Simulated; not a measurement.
# Al2O3: a relaxation

Aim: relax the cell and atoms of Al2O3.

Method: DFT LDA, scalar-relativistic, plane waves, PAW.

### Step 1. Starting point

It takes space group Cmcm (No. 63, orthorhombic). Conventional cell: a = 2.674 Å, b = 8.954 Å, c = 7.045 Å, α = 90.00°, β = 90.00°, γ = 90.00°. Around Al (site symmetry 2/m) lie 6 O at 1.88 to 2.01 Å. Al (site symmetry m2m) is surrounded by 6 O at 1.87 to 2.06 Å. Around O (site symmetry m) lie 4 Al at 1.88 to 2.06 Å. O (site symmetry m2m) is surrounded by 4 Al at 1.87 to 2.01 Å.

Structure file:

```cif
data_structure
_symmetry_space_group_name_H-M 'P 1'
_symmetry_Int_Tables_number 1
_cell_length_a 4.6724
_cell_length_b 4.6724
_cell_length_c 7.0450
_cell_angle_alpha 90.000
_cell_angle_beta 90.000
_cell_angle_gamma 146.746
_cell_volume 84.34
loop_
_atom_site_label
_atom_site_type_symbol
_atom_site_fract_x
_atom_site_fract_y
_atom_site_fract_z
_atom_site_occupancy
Al1 Al 0.00000 0.00000 0.50000 1
Al2 Al 0.24602 0.75398 0.75000 1
Al3 Al 0.75398 0.24602 0.25000 1
Al4 Al 0.00000 0.00000 0.00000 1
O1 O 0.63320 0.36680 0.91994 1
O2 O 0.89266 0.10734 0.75000 1
O3 O 0.36680 0.63320 0.08006 1
O4 O 0.36680 0.63320 0.41994 1
O5 O 0.10734 0.89266 0.25000 1
O6 O 0.63320 0.36680 0.58006 1
```

The structure comes from the Materials Project (structure only).

### Step 2. A first look at the start

Contents of input.yaml:

```yaml
crystal:
  lattice:
    - [1.336959, -4.477065, 0.0]
    - [1.336959, 4.477065, 0.0]
    - [0.0, 0.0, 7.045032]
  atoms:
    - { symbol: Al, position: [0.0, 0.0, 0.5] }
    - { symbol: Al, position: [0.246019, 0.753981, 0.75] }
    - { symbol: Al, position: [0.753981, 0.246019, 0.25] }
    - { symbol: Al, position: [0.0, 0.0, 0.0] }
    - { symbol: O, position: [0.6332, 0.3668, 0.919938] }
    - { symbol: O, position: [0.892661, 0.107339, 0.75] }
    - { symbol: O, position: [0.3668, 0.6332, 0.080062] }
    - { symbol: O, position: [0.3668, 0.6332, 0.419938] }
    - { symbol: O, position: [0.107339, 0.892661, 0.25] }
    - { symbol: O, position: [0.6332, 0.3668, 0.580062] }
basis:
  ecutwfc: 420
kpoints:
  mp_grid: { grid: [8, 8, 4] }
hamiltonian:
  xc: lda
scf:
  occupations: { method: gaussian, width: 0.1 }
output:
  forces: true
  stress: true
  eigenvalues: true
```

Command:

```sh
dft run input.yaml --threads 2 --pin off --max-ram 5120MiB --backend cpu --events-out ev --progress --plain --runs-dir out
```

Output, cut to the lines that bear on the results:

```text
Warning: RAYON_NUM_THREADS=2 ignored (pool sized by the plan → 2); use --threads N
[...]
Pseudopotentials: kind: paw
Pseudopotential: Al, paw, valence charge 3, recommended cutoff 420 eV (normal), Al.paw
Pseudopotential: O, paw, valence charge 6, recommended cutoff 420 eV (normal), O.paw
Functional definition: SPW92
[...]
Crystal: 10 atoms, lattice volume = 84.338 Å³
Basis set: ecut = 420 eV, 1677 PW (Γ)
Bands: 34, of which v1, the nominal top of the filled ones, is band 24 counted from 1 (23 counted from 0)
Symmetry: 8 space group operations
Space group: Cmcm (ITA 63), of the structure as read, at distance tolerance 4.4e-5 Å
k-points: 63 of 256
[...]
E sigma→0 (E₀):  -5396.994783 eV
Fermi energy:    10.803161 eV
[...]
--- Forces (eV/Å), atoms counted from 1 ---
  atom   1  Al     0.00000000     0.00000000     0.00000000
  atom   2  Al     0.00000000     0.00955290     0.00000000
  atom   3  Al     0.00000000    -0.00955290    -0.00000000
  atom   4  Al     0.00000000    -0.00000000     0.00000000
  atom   5  O      0.00000000    -0.01203106     0.26043409
  atom   6  O      0.00000000     0.26623185     0.00000000
  atom   7  O      0.00000000     0.01203106    -0.26043409
  atom   8  O      0.00000000     0.01203106     0.26043409
[...]
--- Stress (GPa, compression-positive) ---
      -13.004805      -0.000000       0.000000
       -0.000000     -12.999631      -0.000000
        0.000000      -0.000000     -10.221298
  P = ⅓ Tr σ = -12.0752 GPa (-120.752 kbar)
--- Band table (eV; the first three rows and the last of 63) ---
[...]
```


The probe gives pressure -12.1 GPa, largest force 0.27 eV/Å, gap on this mesh 4.22 eV. With stress or forces this large, a rough relaxation on a coarse mesh goes ahead of the careful one.

(Continued in part 2 of 3.)

Time and hardware: 4 timed runs behind this (inputs of 10 atoms) took 8.3 to 35 s of wall time each, on 2 threads of Intel Xeon Platinum 8259CL (Skylake/Cascade Lake). For example: LDA single point, 12 s; LDA cell relaxation (2 runs), 34 to 35 s each. The times give a sense of scale, and aren't a controlled comparison. The hosts were shared, so the times are rough. The program was a development build.
